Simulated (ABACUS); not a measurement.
FeB2 under changes of volume

One of the cells (8.123 Å³/atom); the others are scaled copies at fixed shape and fractional positions:

```
Fe B
1.0
     3.04500    0.00000    0.00000
    -1.52250    2.63705    0.00000
     0.00000    0.00000    3.03500
Fe B
1 2
Direct
  0.00000 0.00000 0.00000
  0.66667 0.33333 0.50000
  0.33333 0.66667 0.50000
```

```yaml
Program: ABACUS 3.10.1
Functional: PBE
Potentials_or_basis: PseudoDojo NC SR 0.4.1 PBE standard
Cutoff: 1361 eV
Density_cutoff: 5442 eV
Basis: TZDP LCAO (the cutoffs set its grid)
k_mesh: 10 × 10 × 9
Occupations: fermi-dirac, width 0.05 eV
Spin: collinear spin, ferromagnetic start
Starting_moments: "[3.0, 0.0, 0.0] μB"
```

| volume (Å³/atom) | energy over the lowest point (meV/atom) | pressure (GPa) | moment (μB per cell) |
| --- | --- | --- | --- |
| 7.636 | ? | ? | ? |
| 7.799 | 0.00 | -1.5 | 2.37 |
| 7.961 | 3.07 | -5.2 | 2.48 |
| 8.123 | 9.95 | -8.8 | 2.56 |
| 8.286 | 20.55 | -12.1 | 2.63 |
| 8.448 | 34.48 | -15.1 | 2.70 |
| 8.611 | 51.35 | -17.7 | 2.78 |

Q: What does the run at 7.636 Å³/atom give?

A: Energy over the lowest point 0.64 meV/atom; pressure 1.7 GPa; moment 2.16 μB per cell.

Worked out: A Birch-Murnaghan fit of order 3 (a polynomial in V^(-2/3)) to the other rows has its minimum at 7.76 Å³/atom, just outside them, with B0 = V·E''(V) = 208 GPa and B' = 3.4 at fixed shape and positions, which overstates the stiffness. It gives 1.33 meV/atom at 7.636 Å³/atom, against the run's 0.64, and -dE/dV = 3.6 GPa, against 1.7. A parabola through the other rows of the moment, of slope 0.637 μB per Å³/atom there, extrapolates to 2.28 μB, against the run's 2.16.

Energies are extrapolated to zero smearing.

Caveats: the atomic orbitals were generated for these runs and aren't a published set; the basis of atomic orbitals isn't converged, which shifts pressures, moduli and gaps; a cell with one magnetic atom can't hold antiferromagnetic order, which such compounds often take.

Run times: 7 timed runs behind this (PBE equation of state; inputs of 3 atoms) took 61 to 72 s of wall time each (median 65 s), on 4 MPI ranks of AMD EPYC 7B13 (Zen 3). Launch command: `OMP_NUM_THREADS=1 mpirun -np 4 abacus > log`. The hosts were shared with other jobs, which can slow a run.
